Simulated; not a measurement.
# AuBr3: a trial structure relaxed

The task: take a trial cell of AuBr3 to zero force and stress.

Method: DFT PBE, scalar-relativistic, plane waves, PAW.

2 further runs of the same task are left out: 1 that didn't finish, 1 set aside as unsound or not needed.

### Step 1. The structure to begin with

It takes space group P4/mmm (No. 123, tetragonal). The conventional cell has a = 3.939 Å, b = 3.939 Å, c = 9.981 Å, α = 90.00°, β = 90.00°, γ = 90.00°. Au (site symmetry 4/mmm) has 8 Br at 3.63 Å and 4 Au at 3.94 Å as nearest neighbours. Around Br (site symmetry 4mm) lie 4 Au at 3.63 Å. Around Br (site symmetry 4/mmm) lie 12 Br at 3.85 to 3.94 Å.

Structure file:

```cif
data_structure
_symmetry_space_group_name_H-M 'P 1'
_symmetry_Int_Tables_number 1
_cell_length_a 3.9391
_cell_length_b 3.9391
_cell_length_c 9.9810
_cell_angle_alpha 90.000
_cell_angle_beta 90.000
_cell_angle_gamma 90.000
_cell_volume 154.87
loop_
_atom_site_label
_atom_site_type_symbol
_atom_site_fract_x
_atom_site_fract_y
_atom_site_fract_z
_atom_site_occupancy
Au1 Au 0.00000 0.00000 0.00000 1
Br1 Br 0.50000 0.50000 0.76619 1
Br2 Br 0.00000 0.00000 0.50000 1
Br3 Br 0.50000 0.50000 0.23381 1
```

The cell is invented: species swapped into a database cell of Tb3Mg (P4/mmm, No. 123), with Br on the Tb sites and Au on the Mg sites. Lengths come from tabulated atomic sizes and are only a guess.

### Step 2. The guess as it stands, on a coarse mesh

Input file input.yaml:

```yaml
crystal:
  lattice:
    - [3.93914717, 0.0, 0.0]
    - [0.0, 3.93914717, 0.0]
    - [0.0, 0.0, 9.98098562]
  atoms:
    - { symbol: Au, position: [0.0, 0.0, 0.0] }
    - { symbol: Br, position: [0.5, 0.5, 0.7661913] }
    - { symbol: Br, position: [0.0, 0.0, 0.5] }
    - { symbol: Br, position: [0.5, 0.5, 0.2338087] }
basis:
  ecutwfc: 420
kpoints:
  mp_grid: { grid: [4, 4, 2] }
hamiltonian:
  xc: pbe
scf:
  occupations: { method: gaussian, width: 0.1 }
  lower_state_search: "off"
output:
  forces: true
  stress: true
  eigenvalues: true
```

Command:

```console
dft run input.yaml --threads 1 --pin off --max-ram 2048MiB --backend cpu --events-out ev --progress --plain --runs-dir out
```

What it wrote, cut to the lines that bear on the results:

```text
Warning: RAYON_NUM_THREADS=1 ignored (pool sized by the plan → 1); use --threads N
[...]
Pseudopotentials: kind: paw
Pseudopotential: Au, paw, valence charge 19, recommended cutoff 420 eV (normal), Au.paw
Pseudopotential: Br, paw, valence charge 7, recommended cutoff 420 eV (normal), Br.paw
Functional definition: PBE
[...]
Crystal: 4 atoms, lattice volume = 154.874 Å³
Basis set: ecut = 420 eV, 3025 PW (Γ), exchange–correlation on 54×54×144 points (8 copies of the dense FFT grid, shifted against one another)
Bands: 24, of which v1, the nominal top of the filled ones, is band 20 counted from 1 (19 counted from 0)
Symmetry: 16 space group operations
Space group: P4/mmm (ITA 123), of the structure as read, at distance tolerance 5.4e-5 Å
[...]
SCF converged after 8 iterations
Free energy (F): -21495.224431 eV
[...]
E sigma→0 (E₀):  -21495.194110 eV
Entropy (-TS):   -0.060642 eV (-15.160 meV/atom)
Fermi energy:    1.169230 eV
[...]
--- Forces (eV/Å), atoms counted from 1 ---
  atom   1  Au     0.00000000     0.00000000     0.00000000
  atom   2  Br     0.00000000     0.00000000     0.71573566
  atom   3  Br    -0.00000000     0.00000000     0.00000000
  atom   4  Br     0.00000000     0.00000000    -0.71573566
[...]
--- Stress (GPa, compression-positive) ---
       -4.968427       0.000000       0.000000
        0.000000      -4.968427       0.000000
        0.000000       0.000000      -5.133591
  P = ⅓ Tr σ = -5.0235 GPa (-50.235 kbar)
--- Band table (eV; the first three rows and the last of 12) ---
[... band rows left out ...]
[...]
```

It took 3.9 s on 1 thread of Intel Xeon Platinum 8375C at 2.90GHz (Ice Lake), shared host; peak memory 0.41 GiB.

Read-out: pressure -5.0 GPa, largest force 0.72 eV/Å, gap on this mesh none (metal). A cheap, loose relaxation comes first.

### Step 3. Rough relaxation on the coarse mesh

input.yaml, as its differences from that of step 2:

```diff
@@ -23 +23,6 @@
   eigenvalues: true
+relax:
+  adjacent_minimum: "off"
+  f_tol: 0.04
+  max_steps: 70
+  cell: { stress_tol: 0.4 }
```

Command:

```console
dft run input.yaml --threads 1 --pin off --max-ram 2048MiB --backend cpu --events-out ev --progress --plain --runs-dir out
```

What it wrote:

```text
Warning: RAYON_NUM_THREADS=1 ignored (pool sized by the plan → 1); use --threads N
Engine: dft, x86_64-unknown-linux-gnu
[... 4 set-up lines as earlier in the session ...]
  parameter kappa = 0.804
  parameter beta = 0.06672455060314922
  exchange = pbe_x(kappa = kappa, mu = beta*pi^2/3)
  correlation = pbe_c(beta = beta)
Crystal: 4 atoms, lattice volume = 154.874 Å³
Basis set: ecut = 420 eV, 3025 PW (Γ), exchange–correlation on 54×54×144 points (8 copies of the dense FFT grid, shifted against one another)
Bands: 24, of which v1, the nominal top of the filled ones, is band 20 counted from 1 (19 counted from 0)
[... 2 set-up lines as earlier in the session ...]
k-points: 12 of 32
Non-local potential: Au, projectors of the file, l = 0: 3, l = 1: 2, l = 2: 2, l = 3: 1
Non-local potential: Br, projectors of the file, l = 0: 2, l = 1: 2, l = 2: 2
PAW form: soft (Blöchl's): semilocal exchange-correlation on the pseudo side does not see the compensation charge
PAW one-centre angular grid: Au, 590 points (default); XC on 64 Gauss nodes
PAW one-centre angular grid: Br, 110 points (default); XC on 64 Gauss nodes
Initial density: superposition of atomic densities (neutral atoms: chi_scale 0, normalization atom), corrected by the library's trained network
Initial wavefunctions: pseudopotential atomic-orbital guess
Functional: x = pbe(κ = 0.804, μ = 0.2195149727645171), c = pbe(β = 0.06672455060314922)
SCF iter   1: F=—  HF=-21495.231136 eV  |F-HF|=—  |Δ(HF+E_count)|=         —  Δρ=3.90e-3  dr2=1.13e-1  ethr=1.77e-3  ⟨swp⟩=6.6  Hψ=1273  notcnv=0
preconditioner: auto → LDOS  [metal: Δε(μ)=0.019 eV  Ē_g=6.898 eV  σ=0.100 eV  W_gap=0.10  n_scr=26 (ndim 8)  ℏωp=16.9 eV  f_vac=0.022  D(μ)=11.21/eV (n_scr^D=118)  β→1.0]
SCF iter   2: F=—  HF=-21495.226119 eV  |F-HF|=—  |Δ(HF+E_count)|=   5.02e-3  Δρ=2.31e-3  dr2=9.85e-3  ethr=2.83e-4  ⟨swp⟩=1.1  Hψ=385  notcnv=0
SCF iter   3: F=—  HF=-21495.225616 eV  |F-HF|=—  |Δ(HF+E_count)|=   5.03e-4  Δρ=2.12e-3  dr2=1.91e-2  ethr=2.46e-5  ⟨swp⟩=2.1  Hψ=402  notcnv=0
SCF iter   4: F=—  HF=-21495.224507 eV  |F-HF|=—  |Δ(HF+E_count)|=   1.11e-3  Δρ=5.94e-4  dr2=1.24e-3  ethr=2.46e-5  ⟨swp⟩=1.0  Hψ=288  notcnv=0
SCF iter   5: F=—  HF=-21495.224446 eV  |F-HF|=—  |Δ(HF+E_count)|=   6.16e-5  Δρ=2.06e-4  dr2=2.12e-4  ethr=3.09e-6  ⟨swp⟩=1.0  Hψ=288  notcnv=0
SCF iter   6: F=—  HF=-21495.224438 eV  |F-HF|=—  |Δ(HF+E_count)|=   8.20e-6  Δρ=5.93e-5  dr2=1.20e-5  ethr=5.29e-7  ⟨swp⟩=1.0  Hψ=288  notcnv=0
SCF iter   7: F=—  HF=-21495.224431 eV  |F-HF|=—  |Δ(HF+E_count)|=   6.84e-6  Δρ=1.43e-5  dr2=8.86e-7  ethr=3.00e-8  ⟨swp⟩=2.5  Hψ=413  notcnv=0
SCF iter   8: F=-21495.224431 eV  HF=-21495.224431 eV  |F-HF|=2.44e-8  |Δ(HF+E_count)|=   5.50e-8  Δρ=3.31e-6  dr2=4.73e-8  ethr=2.50e-10  ⟨swp⟩=3.7  Hψ=1218  notcnv=0
SCF 1 converged in 8 iterations: F = -21495.224431 eV  dr2 = 4.73e-8
relax step   1: F+E_penalty+E_count = -21495.22443088 eV  Δ(F+E_penalty+E_count) = +0.000e0 eV  max|allowed force component| = 7.157e-1 eV/Å  Δτ_max = 0.0000 Å  P = -5.023 GPa  Ω = 154.874 Å³  (8 SCF iters, dr2 threshold 1.00e-7 eV, accepted)
Crystal: 4 atoms, lattice volume = 137.441 Å³
Basis set: ecut = 420 eV, 2695 PW (Γ), exchange–correlation on 54×54×144 points (8 copies of the dense FFT grid, shifted against one another)
Initial density: handed on by an earlier stage of this run
Initial wavefunctions: those handed on with the density
iter 1 solved again at ethr=1.18e-4 eV; its pass at ethr=3.10e-3 eV (dr2=4.74e-2 eV) is discarded
SCF iter   1: F=—  HF=-21496.110267 eV  |F-HF|=—  |Δ(HF+E_count)|=         —  Δρ=5.59e-3  dr2=4.76e-2  ethr=1.18e-4  ⟨swp⟩=1.2  Hψ=1753  notcnv=0
preconditioner: auto → LDOS  [metal: Δε(μ)=0.070 eV  Ē_g=7.485 eV  σ=0.100 eV  W_gap=0.37  n_scr=26 (ndim 8)  ℏωp=17.9 eV  f_vac=0.014  D(μ)=8.19/eV (n_scr^D=72)  β→1.0]
SCF iter   2: F=—  HF=-21496.104714 eV  |F-HF|=—  |Δ(HF+E_count)|=   5.55e-3  Δρ=4.75e-3  dr2=9.09e-2  ethr=1.18e-4  ⟨swp⟩=2.2  Hψ=458  notcnv=0
SCF iter   3: F=—  HF=-21496.100328 eV  |F-HF|=—  |Δ(HF+E_count)|=   4.39e-3  Δρ=1.29e-3  dr2=5.85e-3  ethr=1.18e-4  ⟨swp⟩=1.0  Hψ=288  notcnv=0
SCF iter   4: F=—  HF=-21496.100489 eV  |F-HF|=—  |Δ(HF+E_count)|=   1.61e-4  Δρ=9.70e-4  dr2=4.44e-3  ethr=1.46e-5  ⟨swp⟩=1.0  Hψ=288  notcnv=0
SCF iter   5: F=—  HF=-21496.100283 eV  |F-HF|=—  |Δ(HF+E_count)|=   2.06e-4  Δρ=2.47e-4  dr2=2.27e-4  ethr=1.11e-5  ⟨swp⟩=1.0  Hψ=288  notcnv=0
SCF iter   6: F=—  HF=-21496.100271 eV  |F-HF|=—  |Δ(HF+E_count)|=   1.15e-5  Δρ=7.08e-5  dr2=2.13e-5  ethr=5.66e-7  ⟨swp⟩=1.2  Hψ=291  notcnv=0
SCF iter   7: F=—  HF=-21496.100270 eV  |F-HF|=—  |Δ(HF+E_count)|=   7.03e-7  Δρ=3.54e-5  dr2=7.40e-6  ethr=5.33e-8  ⟨swp⟩=2.2  Hψ=386  notcnv=0
SCF iter   8: F=—  HF=-21496.100270 eV  |F-HF|=—  |Δ(HF+E_count)|=   5.31e-7  Δρ=1.07e-5  dr2=4.81e-7  ethr=1.85e-8  ⟨swp⟩=1.0  Hψ=288  notcnv=0
SCF iter   9: F=-21496.100270 eV  HF=-21496.100270 eV  |F-HF|=8.45e-9  |Δ(HF+E_count)|=   1.59e-8  Δρ=2.57e-6  dr2=2.07e-8  ethr=1.00e-9  ⟨swp⟩=4.6  Hψ=1055  notcnv=0
the search or the solves at the SCF's close seem to have found levels that the self-consistency loop had missed (the run counts 1). By its estimate they hold under 1e-12 electrons; where the run keeps them, the occupations were computed again with them
SCF 2 converged in 9 iterations: F = -21496.100270 eV  dr2 = 2.07e-8
relax step   2: F+E_penalty+E_count = -21496.10026993 eV  Δ(F+E_penalty+E_count) = -8.758e-1 eV  max|allowed force component| = 8.179e-1 eV/Å  Δτ_max = 0.1938 Å  P = -5.474 GPa  Ω = 137.441 Å³  energy of the carried Pulay correction = +1.315e-3 eV  (9 SCF iters, dr2 threshold 4.00e-7 eV, accepted)
Crystal: 4 atoms, lattice volume = 121.795 Å³
Basis set: ecut = 420 eV, 2391 PW (Γ), exchange–correlation on 54×54×144 points (8 copies of the dense FFT grid, shifted against one another)
iter 1 solved again at ethr=4.47e-4 eV; its pass at ethr=3.10e-3 eV (dr2=1.79e-1 eV) is discarded
SCF iter   1: F=—  HF=-21496.904015 eV  |F-HF|=—  |Δ(HF+E_count)|=         —  Δρ=7.46e-3  dr2=1.79e-1  ethr=4.47e-4  ⟨swp⟩=1.0  Hψ=1738  notcnv=0
preconditioner: auto → LDOS  [metal: Δε(μ)=0.006 eV  Ē_g=8.048 eV  σ=0.100 eV  W_gap=0.03  n_scr=26 (ndim 8)  ℏωp=19.0 eV  f_vac=0.012  D(μ)=6.90/eV (n_scr^D=64)  β→1.0]
SCF iter   2: F=—  HF=-21496.892075 eV  |F-HF|=—  |Δ(HF+E_count)|=   1.19e-2  Δρ=3.21e-3  dr2=2.10e-2  ethr=4.47e-4  ⟨swp⟩=1.2  Hψ=291  notcnv=0
SCF iter   3: F=—  HF=-21496.890270 eV  |F-HF|=—  |Δ(HF+E_count)|=   1.81e-3  Δρ=1.12e-3  dr2=2.90e-3  ethr=5.26e-5  ⟨swp⟩=1.6  Hψ=418  notcnv=0
SCF iter   4: F=—  HF=-21496.890085 eV  |F-HF|=—  |Δ(HF+E_count)|=   1.84e-4  Δρ=6.25e-4  dr2=1.04e-3  ethr=7.26e-6  ⟨swp⟩=1.0  Hψ=312  notcnv=0
SCF iter   5: F=—  HF=-21496.889971 eV  |F-HF|=—  |Δ(HF+E_count)|=   1.14e-4  Δρ=3.32e-4  dr2=2.04e-4  ethr=2.61e-6  ⟨swp⟩=1.2  Hψ=290  notcnv=0
SCF iter   6: F=—  HF=-21496.889952 eV  |F-HF|=—  |Δ(HF+E_count)|=   1.93e-5  Δρ=7.43e-5  dr2=1.34e-5  ethr=5.10e-7  ⟨swp⟩=2.2  Hψ=442  notcnv=0
SCF iter   7: F=—  HF=-21496.889953 eV  |F-HF|=—  |Δ(HF+E_count)|=   7.70e-7  Δρ=2.77e-5  dr2=9.25e-7  ethr=3.34e-8  ⟨swp⟩=2.0  Hψ=432  notcnv=0
SCF iter   8: F=-21496.889953 eV  HF=-21496.889953 eV  |F-HF|=1.89e-8  |Δ(HF+E_count)|=   5.71e-8  Δρ=5.48e-6  dr2=6.68e-8  ethr=1.00e-9  ⟨swp⟩=6.3  Hψ=1295  notcnv=0
SCF 3 converged in 8 iterations: F = -21496.889953 eV  dr2 = 6.68e-8
relax step   3: F+E_penalty+E_count = -21496.88995281 eV  Δ(F+E_penalty+E_count) = -7.897e-1 eV  max|allowed force component| = 5.919e-1 eV/Å  Δτ_max = 0.1950 Å  P = -4.336 GPa  Ω = 121.795 Å³  energy of the carried Pulay correction = +2.637e-3 eV  (8 SCF iters, dr2 threshold 4.00e-7 eV, accepted)
[... from here on, the SCF cycles and remarks between the steps are left out ...]
relax step   4: F+E_penalty+E_count = -21497.23472319 eV  Δ(F+E_penalty+E_count) = -3.448e-1 eV  max|allowed force component| = 3.219e-1 eV/Å  Δτ_max = 0.1635 Å  P = +0.290 GPa  Ω = 108.051 Å³  energy of the carried Pulay correction = +3.929e-3 eV  (7 SCF iters, dr2 threshold 4.00e-7 eV, accepted)
relax step   5: F+E_penalty+E_count = -21497.35266483 eV  Δ(F+E_penalty+E_count) = -1.179e-1 eV  max|allowed force component| = 4.771e-2 eV/Å  Δτ_max = 0.0727 Å  P = +0.884 GPa  Ω = 104.158 Å³  energy of the carried Pulay correction = +4.320e-3 eV  (9 SCF iters, dr2 threshold 4.00e-7 eV, accepted)
relax step   6: F+E_penalty+E_count = -21497.45962007 eV  Δ(F+E_penalty+E_count) = -1.070e-1 eV  max|allowed force component| = 8.727e-2 eV/Å  Δτ_max = 0.0189 Å  P = +0.819 GPa  Ω = 105.403 Å³  energy of the carried Pulay correction = +4.194e-3 eV  (8 SCF iters, dr2 threshold 4.00e-7 eV, accepted)
relax step   7: F+E_penalty+E_count = -21497.55074524 eV  Δ(F+E_penalty+E_count) = -9.113e-2 eV  max|allowed force component| = 4.945e-2 eV/Å  Δτ_max = 0.0117 Å  P = +0.183 GPa  Ω = 106.947 Å³  energy of the carried Pulay correction = +4.039e-3 eV  (7 SCF iters, dr2 threshold 4.00e-7 eV, accepted)
relax step   8: F+E_penalty+E_count = -21497.61837285 eV  Δ(F+E_penalty+E_count) = -6.763e-2 eV  max|allowed force component| = 7.865e-2 eV/Å  Δτ_max = 0.0247 Å  P = +0.640 GPa  Ω = 105.691 Å³  energy of the carried Pulay correction = +4.165e-3 eV  (7 SCF iters, dr2 threshold 4.00e-7 eV, accepted)
relax step   9: F+E_penalty+E_count = -21497.64902319 eV  Δ(F+E_penalty+E_count) = -3.065e-2 eV  max|allowed force component| = 3.796e-2 eV/Å  Δτ_max = 0.0183 Å  P = +0.110 GPa  Ω = 107.274 Å³  energy of the carried Pulay correction = +4.006e-3 eV  (6 SCF iters, dr2 threshold 4.00e-7 eV, accepted)
relax step  10: F+E_penalty+E_count = -21497.65216090 eV  Δ(F+E_penalty+E_count) = -3.138e-3 eV  max|allowed force component| = 1.996e-2 eV/Å  Δτ_max = 0.0199 Å  P = +0.271 GPa  Ω = 108.068 Å³  energy of the carried Pulay correction = +3.928e-3 eV  (8 SCF iters, accepted)
relax step  11: F+E_penalty+E_count = -21497.65496680 eV  Δ(F+E_penalty+E_count) = -2.806e-3 eV  max|allowed force component| = 1.607e-3 eV/Å  Δτ_max = 0.0433 Å  P = +0.020 GPa  Ω = 110.610 Å³  energy of the carried Pulay correction = +3.679e-3 eV  (8 SCF iters, accepted)
Basis set: ecut = 420 eV, 2167 PW (Γ), exchange–correlation on 48×48×160 points (8 copies of the dense FFT grid, shifted against one another)
Initial wavefunctions: pseudopotential atomic-orbital guess (no wavefunctions were taken with the density)
iter 1 solved again at ethr=1.96e-7 eV; its pass at ethr=3.10e-3 eV (dr2=7.83e-5 eV) is discarded
SCF iter   1: F=—  HF=-21497.646842 eV  |F-HF|=—  |Δ(HF+E_count)|=         —  Δρ=1.06e-3  dr2=5.24e-5  ethr=1.96e-7  ⟨swp⟩=4.8  Hψ=2417  notcnv=0
preconditioner: auto → LDOS  [metal: Δε(μ)=0.082 eV  Ē_g=8.771 eV  σ=0.100 eV  W_gap=0.43  n_scr=20 (ndim 8)  ℏωp=20.0 eV  f_vac=0.087  D(μ)=5.09/eV (n_scr^D=38)  β→1.0]
SCF iter   2: F=—  HF=-21497.658750 eV  |F-HF|=—  |Δ(HF+E_count)|=   1.19e-2  Δρ=1.02e-4  dr2=1.03e-5  ethr=1.31e-7  ⟨swp⟩=2.0  Hψ=526  notcnv=0
SCF iter   3: F=—  HF=-21497.658723 eV  |F-HF|=—  |Δ(HF+E_count)|=   2.76e-5  Δρ=3.56e-5  dr2=1.13e-6  ethr=2.56e-8  ⟨swp⟩=2.0  Hψ=526  notcnv=0
SCF iter   4: F=—  HF=-21497.658735 eV  |F-HF|=—  |Δ(HF+E_count)|=   1.25e-5  Δρ=1.05e-5  dr2=2.03e-7  ethr=2.82e-9  ⟨swp⟩=2.3  Hψ=532  notcnv=0
SCF iter   5: F=—  HF=-21497.658735 eV  |F-HF|=—  |Δ(HF+E_count)|=   3.41e-8  Δρ=3.11e-6  dr2=2.03e-8  ethr=5.07e-10  ⟨swp⟩=2.2  Hψ=445  notcnv=0
SCF iter   6: F=—  HF=-21497.658735 eV  |F-HF|=—  |Δ(HF+E_count)|=   7.34e-9  Δρ=1.29e-6  dr2=3.04e-9  ethr=5.08e-11  ⟨swp⟩=2.0  Hψ=437  notcnv=0
SCF iter   7: F=-21497.658735 eV  HF=-21497.658735 eV  |F-HF|=2.36e-10  |Δ(HF+E_count)|=  5.20e-10  Δρ=4.35e-7  dr2=3.45e-10  ethr=6.40e-12  ⟨swp⟩=4.9  Hψ=1057  notcnv=0
SCF 12 converged in 7 iterations: F = -21497.658735 eV  dr2 = 3.45e-10
relax step  12: F+E_penalty+E_count = -21497.65873532 eV  Δ(F+E_penalty+E_count) = -3.769e-3 eV  max|allowed force component| = 1.789e-3 eV/Å  Δτ_max = 0.0000 Å  P = +0.118 GPa  Ω = 110.610 Å³  stress off target by 3.17e-1 GPa  SCF on the basis re-selected at this cell (its energy is not comparable with the rows above)  (7 SCF iters)
basis re-selected at this cell: Δ(F+E_penalty+E_count) = -3.769e-3 eV, ΔP = +0.098 GPa vs the last step (what re-selecting the basis moved, of the pressure what is left beyond the Pulay correction that the steps carried, after the strain that the cell walked since its last selection, with what the two solves' SCF thresholds leave and, on support functions, any second-order correction that the steps lacked; it is no measure of the basis error at this ecutwfc). The dense FFT grid was sized anew with the basis: this SCF ran on 24×24×80 points, the steps before it on 27×27×72, so part of this shift can come from that change (see relax.cell in the input reference). This SCF's stress stands 3.17e-1 GPa from its target on what of the cell is left free (relax.cell.stress_tol is 4.00e-1 GPa) and its largest allowed force component is 1.79e-3 eV/Å (relax.f_tol is 4.00e-2 eV/Å): within both
SCF converged after 7 iterations
Free energy (F): -21497.658735 eV
Harris-Foulkes:  -21497.658735 eV  (|F-HF|=2.36e-10)
Internal energy: -21497.633298 eV  (E = F + TS)
E sigma→0 (E₀):  -21497.646017 eV
Entropy (-TS):   -0.025437 eV (-6.359 meV/atom)
Fermi energy:    5.916036 eV
--- Per-component energies (eV) ---
  E_band       = -481.931441
  E_kinetic    = 999.146535
  E_local      = -6680.394853  (includes V_loc(G=0)·N_el)
  E_nonlocal   = 287.987360
  E_hartree    = 2943.987815
  E_xc         = -1014.210797
  E_vxc        = -576.682555  (∫ρ·V_xc dr)
  E_paw        = -16449.504974  (= ΣΔE_a)
  E_vpaw       = -399.964833  (= ΣTr[D̂ρ^β])
  E_aug_tail   = 0.001433  (compensation charges beyond the density's cutoff)
  E_ewald      = -1584.645817
  E_smearing   = -0.025437  (= −TS)
  E_closure    = -0.000000  (closes the sum)
  Σ components = -21497.658735   (vs F -21497.658735, Δ=0.00e0)
--- Forces (eV/Å), atoms counted from 1 ---
  atom   1  Au     0.00000000     0.00000000     0.00000000
  atom   2  Br     0.00000000     0.00000000     0.00178882
  atom   3  Br    -0.00000000     0.00000000     0.00000000
  atom   4  Br     0.00000000     0.00000000    -0.00178882
  max |Σ_I F_I| component: 1.97e-31 eV/Å
--- Stress (GPa, compression-positive) ---
        0.017997       0.000000       0.000000
        0.000000       0.017997       0.000000
        0.000000       0.000000       0.317288
  P = ⅓ Tr σ = 0.1178 GPa (1.178 kbar)
--- Band table (eV; the first three rows and the last of 12) ---
  k-point 0: bands = ["-98.8313", "-50.3251", "-50.3251", "-50.2891", "-10.1587", "-10.0151", "-9.4364", "-0.7211", "1.1061", "1.7741", "2.0952", "2.7359", "2.7359", "3.2468", "3.4851", "5.3425", "5.3425", "5.8902", "5.8902", "5.9719", "5.9719", "6.2878", "11.8430", "12.4178"]
  k-point 1: bands = ["-98.8313", "-50.3251", "-50.3251", "-50.2891", "-10.1551", "-10.0200", "-9.4349", "-0.7371", "1.1061", "1.9949", "2.0321", "2.7359", "2.7359", "3.0004", "3.4851", "5.3453", "5.3453", "5.8692", "5.8692", "5.9902", "5.9902", "6.5078", "11.0996", "13.0360"]
  k-point 2: bands = ["-98.8305", "-50.3524", "-50.3231", "-50.2869", "-9.6806", "-9.5923", "-9.0138", "0.0448", "1.3455", "1.4234", "1.7860", "2.3376", "2.9292", "2.9780", "3.1678", "3.3172", "3.3389", "4.3829", "5.8223", "5.9899", "6.2704", "6.9010", "11.9179", "13.0245"]
  k-point 11: bands = ["-98.8283", "-50.3749", "-50.3749", "-50.2802", "-8.1893", "-8.1193", "-7.6196", "0.4646", "0.4646", "0.7643", "1.3960", "1.3960", "2.2232", "2.2232", "2.7792", "3.5789", "3.5789", "4.1142", "4.1567", "4.9099", "5.0571", "8.5728", "10.0486", "10.0486"]
--- Relaxed structure (11 steps of the walk, 11 accepted, 1 SCFs on fresh bases) ---
  F+E_penalty+E_count = -21497.65873532 eV   max|allowed force component| = 1.789e-3 eV/Å   (the final SCF, on the basis selected at the relaxed cell)
  cell:  # Å, volume = 110.6100 Å³
    - [3.0722711088737764, 8.476202591016757e-34, 0.0]
    - [7.063502159180632e-34, 3.0722711088737764, 0.0]
    - [0.0, 0.0, 11.718593227288435]
  atoms:
    - { symbol: Au, position: [-2.5665940814677225e-34, -2.842089344235256e-35, 1.7380282288963033e-18] }
    - { symbol: Br, position: [0.5, 0.5, 0.8169881779549562] }
    - { symbol: Br, position: [4.117866366964631e-34, 3.345811185170694e-35, 0.5] }
    - { symbol: Br, position: [0.5, 0.5, 0.18301182204504396] }
```

Wall time 39 s (1 thread of Intel Xeon Platinum 8375C at 2.90GHz (Ice Lake), shared host); peak memory 0.44 GiB.

Step by step:

| step | energy from step 1 (eV/cell) | largest force component (eV/Å) | pressure (GPa) | volume (Å³) |
| --- | --- | --- | --- | --- |
| 1 | 0.0000 | 0.7157 | -5.02 | 154.87 |
| 2 | -0.8758 | 0.8179 | -5.47 | 137.44 |
| 3 | -1.6655 | 0.5919 | -4.34 | 121.80 |
| 4 | -2.0103 | 0.3219 | 0.29 | 108.05 |
| 5 | -2.1282 | 0.0477 | 0.88 | 104.16 |
| 6 | -2.2352 | 0.0873 | 0.82 | 105.40 |
| 7 | -2.3263 | 0.0494 | 0.18 | 106.95 |
| 8 | -2.3939 | 0.0786 | 0.64 | 105.69 |
| 9 | -2.4246 | 0.0380 | 0.11 | 107.27 |
| 10 | -2.4277 | 0.0200 | 0.27 | 108.07 |
| 11 | -2.4305 | 0.0016 | 0.02 | 110.61 |
| 12 | -2.4343 | 0.0018 | 0.12 | 110.61 |

Step 1 is the start. Step 12 repeats the geometry before it on a plane-wave basis chosen anew for that cell, so its energy need not be comparable with the rows above.

|  | before | after | change |
| --- | --- | --- | --- |
| a (Å) | 3.939 | 3.072 | -22.0 % |
| b (Å) | 3.939 | 3.072 | -22.0 % |
| c (Å) | 9.981 | 11.719 | +17.4 % |
| volume (Å³/atom) | 38.72 | 27.65 | -28.6 % |
| shortest distance (Å) | 3.634 | 3.053 | -16.0 % |
| space group (0.01 Å) | P4/mmm | P4/mmm | same |

The run keeps the 16 symmetry operations of the start, so it could not have lowered the symmetry.

[end of part 1 of 3]
